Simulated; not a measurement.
# AlGe+ (singlet): correlated methods under varied settings at distance Ge1–Al2 = 8.420 Å, part 2 of 2

Gaussian basis; the settings change from run to run. Earlier steps stand in the parts before.

## (8) BCCD(T) on RHF/cc-pVTZ-DK

in.yaml

```yaml
crystal:
  periodic: [false, false, false]
  atoms:
    - {symbol: Ge, position_ang: [0.000000, 0.000000, 0.000000]}
    - {symbol: Al, position_ang: [0.000000, 0.000000, 8.420000]}
basis:
  gaussian: {orbitals: cc-pVTZ-DK}
total_charge: 1
magnetization: {spin_polarized: false}
correlation: {method: bccd_t, electrons: valence}
```

Run with:

```console
$ dft run in.yaml --threads 1 --pin off --events-out ev --progress --plain --max-ram 2393MiB
```

Output:

```text
Functional definition: HF
  name "HF"
  cite "Fock, Z. Phys. 61, 126 (1930) doi:10.1007/BF01340294"
  parent pbe
  exchange = exact_x
  correlation = 0
500 factors; integrals over basis functions are off by at most 1.8e-4 eV
mean field evaluation 1: about -63650.3783 eV, gradient 8.7e0 eV
mean field evaluation 2: about -63650.3781 eV, gradient 8.7e0 eV
mean field evaluation 4: about -63650.5977 eV, gradient 5.9e-1 eV
mean field evaluation 8: about -63650.5989 eV, gradient 8.0e-4 eV
mean field evaluation 16: about -63650.5969 eV, gradient 5.9e-1 eV
mean field evaluation 32: about -63650.5349 eV, gradient 5.7e-1 eV
mean field evaluation 64: about -63650.5988 eV, gradient 3.8e-2 eV
mean field evaluation 96: about -63650.5136 eV, gradient 7.3e-6 eV
mean field evaluation 128: about -63650.5117 eV, gradient 5.9e-1 eV
mean field evaluation 160: about -63650.5136 eV, gradient 6.1e-7 eV
mean field -63650.59888828 eV, -2339.1163652187 hartree, gradient 2.8e-6 eV, S^2 0.000000; 9 other end points of the search recorded, 0 dependent functions left out; unrestricted orbitals would lower it
determinant -63650.59888828 eV, -2339.1163652187 hartree, with singles and doubles -63655.92998785 eV, -2339.3122795146 hartree
determinant -63650.51357243 eV, -2339.1132299191 hartree, with singles and doubles -63655.87156601 eV, -2339.3101325515 hartree
determinant -63650.59888828 eV, -2339.1163652187 hartree, with singles and doubles -63655.94349058 eV, -2339.3127757306 hartree
determinant -63650.51357243 eV, -2339.1132299191 hartree, with singles and doubles -63655.87845195 eV, -2339.3103856050 hartree
unrestricted determinant -63651.84394734 eV, -2339.1621202952 hartree, S^2 1.0294
14 core orbitals not correlated: weight in the atoms' cores, before any rotation towards them, 1.000 or more for the frozen orbitals, at most 0.000 for the correlated occupied ones
reference -63650.59888828 eV, -2339.1163652187 hartree; 8, 8 occupied and 55, 55 virtual orbitals, 500 factors
second order -4.42746872 eV of doubles, -0.00000000 eV of singles
cycle   1  -5.32829663 eV  change    1.6e-2 eV  update   3.8e-3
cycle   2  -5.32426347 eV  change    4.0e-3 eV  update   6.9e-4
cycle   3  -5.32440218 eV  change   -1.4e-4 eV  update   2.2e-4
cycle   4  -5.32417002 eV  change    2.3e-4 eV  update   8.0e-5
cycle   5  -5.32411151 eV  change    5.9e-5 eV  update   9.8e-5
cycle   6  -5.32412938 eV  change   -1.8e-5 eV  update   2.1e-5
cycle   7  -5.32413516 eV  change   -5.8e-6 eV  update   1.4e-5
cycle   8  -5.32413967 eV  change   -4.5e-6 eV  update   1.4e-5
cycle   9  -5.32414614 eV  change   -6.5e-6 eV  update   9.4e-6
cycle  10  -5.32416294 eV  change   -1.7e-5 eV  update   6.1e-6
cycle  11  -5.32416773 eV  change   -4.8e-6 eV  update   3.3e-6
perturbative correction -0.26858975 eV, -0.0098704913 hartree
Total energy: -63656.19164576 eV, -2339.3218952651 hartree
Relativity: scalar
```

Run time: 40 s. Hardware: 1 thread of Intel Xeon at 2.50GHz, shared host.

From the report: correlation -5.5928 eV; largest double amplitude 0.25.

## (9) CCSD on RHF/def2-SVPD

Edit in.yaml of step 8 so:

```diff
@@ -6,5 +6,6 @@
 basis:
-  gaussian: {orbitals: cc-pVTZ-DK}
+  gaussian: {orbitals: def2-SVPD}
 total_charge: 1
 magnetization: {spin_polarized: false}
-correlation: {method: bccd_t, electrons: valence}
+correlation: {method: ccsd, electrons: outside_noble_gas}
+output: {forces: true}
```

Same command.

Output:

```text
Functional definition: HF
  name "HF"
  cite "Fock, Z. Phys. 61, 126 (1930) doi:10.1007/BF01340294"
  parent pbe
  exchange = exact_x
  correlation = 0
578 factors; integrals over basis functions are off by at most 1.5e-4 eV
mean field evaluation 1: about -63037.2691 eV, gradient 8.1e0 eV
mean field evaluation 2: about -63037.2702 eV, gradient 8.0e0 eV
mean field evaluation 4: about -63037.4611 eV, gradient 5.9e-1 eV
mean field evaluation 8: about -63037.4634 eV, gradient 9.7e-4 eV
mean field evaluation 16: about -63037.4606 eV, gradient 5.9e-1 eV
mean field evaluation 32: about -63037.4609 eV, gradient 8.1e-1 eV
mean field evaluation 64: about -63037.4558 eV, gradient 4.4e-1 eV
mean field evaluation 96: about -63037.3768 eV, gradient 1.7e-2 eV
mean field evaluation 128: about -63037.4631 eV, gradient 1.7e-1 eV
mean field -63037.46336414 eV, -2316.5840503049 hartree, gradient 9.8e-7 eV, S^2 0.000000; 9 other end points of the search recorded, 0 dependent functions left out; unrestricted orbitals would lower it
determinant -63037.46336414 eV, -2316.5840503049 hartree, with singles and doubles -63040.69962364 eV, -2316.7029806477 hartree
determinant -63037.37677381 eV, -2316.5808681689 hartree, with singles and doubles -63040.62001203 eV, -2316.7000549752 hartree
determinant -63037.46336414 eV, -2316.5840503049 hartree, with singles and doubles -63040.68343553 eV, -2316.7023857460 hartree
determinant -63037.37677381 eV, -2316.5808681689 hartree, with singles and doubles -63040.62397658 eV, -2316.7002006697 hartree
unrestricted determinant -63038.74202926 eV, -2316.6310403813 hartree, S^2 1.0302
19 core orbitals not correlated: weight in the atoms' cores, before any rotation towards them, 1.000 or more for the frozen orbitals, at most 0.000 for the correlated occupied ones
reference -63037.46336414 eV, -2316.5840503049 hartree; 3, 3 occupied and 40, 40 virtual orbitals, 578 factors
second order -2.12540536 eV of doubles, -0.00000000 eV of singles
cycle   1  -3.22007005 eV  change    1.3e-6 eV  update   6.3e-6
cycle   2  -3.22006959 eV  change    4.6e-7 eV  update   1.0e-5
cycle   3  -3.22006823 eV  change    1.4e-6 eV  update   3.3e-6
cycle   4  -3.22006493 eV  change    3.3e-6 eV  update   2.8e-6
cycle   5  -3.22006357 eV  change    1.4e-6 eV  update   2.0e-6
cycle   6  -3.22006096 eV  change    2.6e-6 eV  update   1.5e-6
cycle   7  -3.22005784 eV  change    3.1e-6 eV  update   1.1e-6
cycle   8  -3.22005810 eV  change   -2.6e-7 eV  update   3.7e-7
cycle   9  -3.22005772 eV  change    3.8e-7 eV  update   2.6e-7
cycle  10  -3.22005746 eV  change    2.6e-7 eV  update   1.9e-7
cycle  11  -3.22005768 eV  change   -2.2e-7 eV  update   1.7e-7
cycle  12  -3.22005766 eV  change    1.7e-8 eV  update   1.0e-7
cycle  13  -3.22005758 eV  change    7.9e-8 eV  update   8.8e-8
cycle  14  -3.22005766 eV  change   -7.9e-8 eV  update   8.0e-8
cycle  15  -3.22005763 eV  change    3.4e-8 eV  update   5.1e-8
cycle  16  -3.22005764 eV  change   -1.5e-8 eV  update   2.8e-8
the calculation of the forces begins
Total energy: -63040.68342179 eV, -2316.7023852407 hartree
Atom 0 at     0.000000     0.000000     0.000000 Å, force     0.000000     0.000000     0.021687 eV/Å
Atom 1 at     0.000000     0.000000     8.420000 Å, force    -0.000000    -0.000000    -0.021687 eV/Å
Dipole moment:     0.000000     0.000000     5.873783 e Å
```

Wall time 23 s (1 thread of Intel Xeon at 2.50GHz, shared host).

From the report: correlation -3.2201 eV; T1 0.010; largest double amplitude 0.33.

## (10) BCCD/cc-pVTZ

in.yaml

```yaml
crystal:
  periodic: [false, false, false]
  atoms:
    - {symbol: Ge, position_ang: [0.000000, 0.000000, 0.000000]}
    - {symbol: Al, position_ang: [0.000000, 0.000000, 8.420000]}
basis:
  gaussian: {orbitals: cc-pVTZ}
total_charge: 1
magnetization: {spin_polarized: true, initial_magnetization: 0}
hamiltonian: {xc: {name: B3LYP}}
correlation: {method: bccd, electrons: outside_noble_gas, diis_vectors: 2}
scf: {lower_state_search: off}
```

The command is unchanged.

Output:

```text
Functional definition: B3LYP
  name "B3LYP"
  cite "Stephens, Devlin, Chabalowski & Frisch, J. Phys. Chem. 98, 11623 (1994) doi:10.1021/j100096a001"
  cite "Becke, Phys. Rev. A 38, 3098 (1988) doi:10.1103/PhysRevA.38.3098"
  cite "Lee, Yang & Parr, Phys. Rev. B 37, 785 (1988) doi:10.1103/PhysRevB.37.785"
  cite "Vosko, Wilk & Nusair, Can. J. Phys. 58, 1200 (1980) doi:10.1139/p80-159"
  parameter a0 = 0.2
  parameter ax = 0.72
  parameter ac = 0.81
  exchange = (1 - a0 - ax)*slater_x + ax*b88_x + a0*exact_x
  correlation = (1 - ac)*vwn_rpa_c + ac*lyp_c
these checks for a lower state are left out or cut short: stability, starts, cluster_reference, orbital_swaps, neighbouring_geometries, increment
500 factors; integrals over basis functions are off by at most 1.4e-4 eV
mean field evaluation 1: about -63106.2653 eV, gradient 7.6e0 eV
mean field evaluation 2: about -63106.2619 eV, gradient 7.6e0 eV
mean field evaluation 4: about -63106.7932 eV, gradient 3.4e0 eV
mean field evaluation 8: about -63089.0413 eV, gradient 1.8e1 eV
mean field evaluation 16: about -63107.3312 eV, gradient 5.1e-4 eV
mean field -63107.33122537 eV, -2319.1516468469 hartree, gradient 6.7e-6 eV, S^2 0.000000; 0 other end points of the search recorded, 0 dependent functions left out
19 core orbitals not correlated: weight in the atoms' cores, before any rotation towards them, 1.000 or more for the frozen orbitals, at most 0.000 for the correlated occupied ones
reference -63047.14249319 eV, -2316.9397517366 hartree; 3, 3 occupied and 55, 55 virtual orbitals, 500 factors
second order -3.03731285 eV of doubles, -0.65994091 eV of singles
cycle   1  -3.39310552 eV  change   -2.0e-1 eV  update   2.7e-1
cycle   2  -3.96844829 eV  change   -5.8e-1 eV  update   2.9e-1
cycle   3  -3.86626841 eV  change    1.0e-1 eV  update   2.3e-1
cycle   4  -4.12362399 eV  change   -2.6e-1 eV  update   2.3e-1
cycle   5  -4.03610552 eV  change    8.8e-2 eV  update   1.9e-1
cycle   6  -4.16668402 eV  change   -1.3e-1 eV  update   1.8e-1
cycle   7  -4.11348995 eV  change    5.3e-2 eV  update   1.5e-1
cycle   8  -4.18524787 eV  change   -7.2e-2 eV  update   1.4e-1
cycle   9  -4.15532875 eV  change    3.0e-2 eV  update   1.2e-1
cycle  10  -4.19756923 eV  change   -4.2e-2 eV  update   1.1e-1
cycle  11  -4.18120059 eV  change    1.6e-2 eV  update   9.5e-2
cycle  12  -4.20744582 eV  change   -2.6e-2 eV  update   8.7e-2
cycle  13  -4.19867247 eV  change    8.8e-3 eV  update   7.6e-2
cycle  14  -4.21567054 eV  change   -1.7e-2 eV  update   6.9e-2
cycle  15  -4.21109514 eV  change    4.6e-3 eV  update   6.1e-2
cycle  16  -4.22247116 eV  change   -1.1e-2 eV  update   5.5e-2
cycle  17  -4.22126631 eV  change    1.2e-3 eV  update   4.9e-2
cycle  18  -4.23881983 eV  change   -1.8e-2 eV  update   6.4e-3
cycle  19  -4.24980782 eV  change   -1.1e-2 eV  update   2.4e-3
cycle  20  -4.24859375 eV  change    1.2e-3 eV  update   5.0e-4
cycle  21  -4.24815708 eV  change    4.4e-4 eV  update   2.5e-4
cycle  22  -4.24809969 eV  change    5.7e-5 eV  update   1.8e-4
cycle  23  -4.24810549 eV  change   -5.8e-6 eV  update   1.6e-4
cycle  24  -4.24819450 eV  change   -8.9e-5 eV  update   1.2e-4
cycle  25  -4.24831174 eV  change   -1.2e-4 eV  update   8.7e-5
cycle  26  -4.24844407 eV  change   -1.3e-4 eV  update   7.1e-5
cycle  27  -4.24855460 eV  change   -1.1e-4 eV  update   5.9e-5
cycle  28  -4.24864132 eV  change   -8.7e-5 eV  update   4.9e-5
cycle  29  -4.24872921 eV  change   -8.8e-5 eV  update   4.1e-5
cycle  30  -4.24877588 eV  change   -4.7e-5 eV  update   3.3e-5
cycle  31  -4.24879920 eV  change   -2.3e-5 eV  update   2.7e-5
cycle  32  -4.24881517 eV  change   -1.6e-5 eV  update   2.2e-5
cycle  33  -4.24881793 eV  change   -2.8e-6 eV  update   1.9e-5
cycle  34  -4.24881428 eV  change    3.6e-6 eV  update   1.6e-5
cycle  35  -4.24880479 eV  change    9.5e-6 eV  update   1.4e-5
cycle  36  -4.24879514 eV  change    9.6e-6 eV  update   1.2e-5
cycle  37  -4.24878352 eV  change    1.2e-5 eV  update   1.0e-5
cycle  38  -4.24876780 eV  change    1.6e-5 eV  update   8.6e-6
cycle  39  -4.24875736 eV  change    1.0e-5 eV  update   7.1e-6
cycle  40  -4.24874671 eV  change    1.1e-5 eV  update   6.0e-6
cycle  41  -4.24873717 eV  change    9.5e-6 eV  update   5.0e-6
cycle  42  -4.24873388 eV  change    3.3e-6 eV  update   4.0e-6
cycle  43  -4.24873476 eV  change   -8.8e-7 eV  update   3.3e-6
WARN: these amplitudes may be one of several solutions (largest doubles amplitude 0.29, level shift 1.37 eV)
Total energy: -63051.39122795 eV, -2317.0958898591 hartree
Checks for a lower state left out: stability, starts, cluster_reference, orbital_swaps, neighbouring_geometries, increment
```

It took 22 s on 1 thread of Intel Xeon at 2.50GHz, shared host; peak memory 0.26 GiB.

From the report: ⟨S²⟩ of the determinant 0.000 (pure singlet: 0.00); correlation -4.2487 eV; largest double amplitude 0.29. The report flags that the cluster equations may have other roots.

## (11) The runs in one table

 † marks a result that the program doubts.

```
                                   level         correlated  functions  energy (eV)   time
BCCD(T) on RHF/def2-SVP (relativity set)  outside noble gas         50  -63517.7594   10 s
                              HF/pcseg-2                            77  -63047.1715  7.5 s
                        CASCI(4,5)/6-31G                            42  -63037.5185    8 s
     CCSD(T)/cc-pVTZ (on PBE orbitals) †  outside noble gas         77  -63051.4265   42 s
                              HF/cc-pVTZ                            77  -63048.1532   11 s
             BCCD(T) on RHF/x2c-TZVPPall  outside noble gas         90  -63653.8987   42 s
               BCCD(T) on RHF/cc-pVTZ-DK            valence         77  -63656.1916   40 s
                   CCSD on RHF/def2-SVPD  outside noble gas         62  -63040.6834   23 s
      BCCD/cc-pVTZ (on B3LYP orbitals) †  outside noble gas         77  -63051.3912   22 s
```

## (12) What came out

What follows sums up all 2 parts.

| quantity | value |
| --- | --- |
| runs | 9 |
| quickest | HF/pcseg-2, 7.5 s |
| slowest | BCCD(T) on RHF/x2c-TZVPPall, 42 s |

**Reading.** Total energies in different bases, with other cores or another treatment of relativity can't be set against each other. BCCD(T) on RHF/x2c-TZVPPall took 6 times as long as HF/pcseg-2; the jobs differ in more than the method.
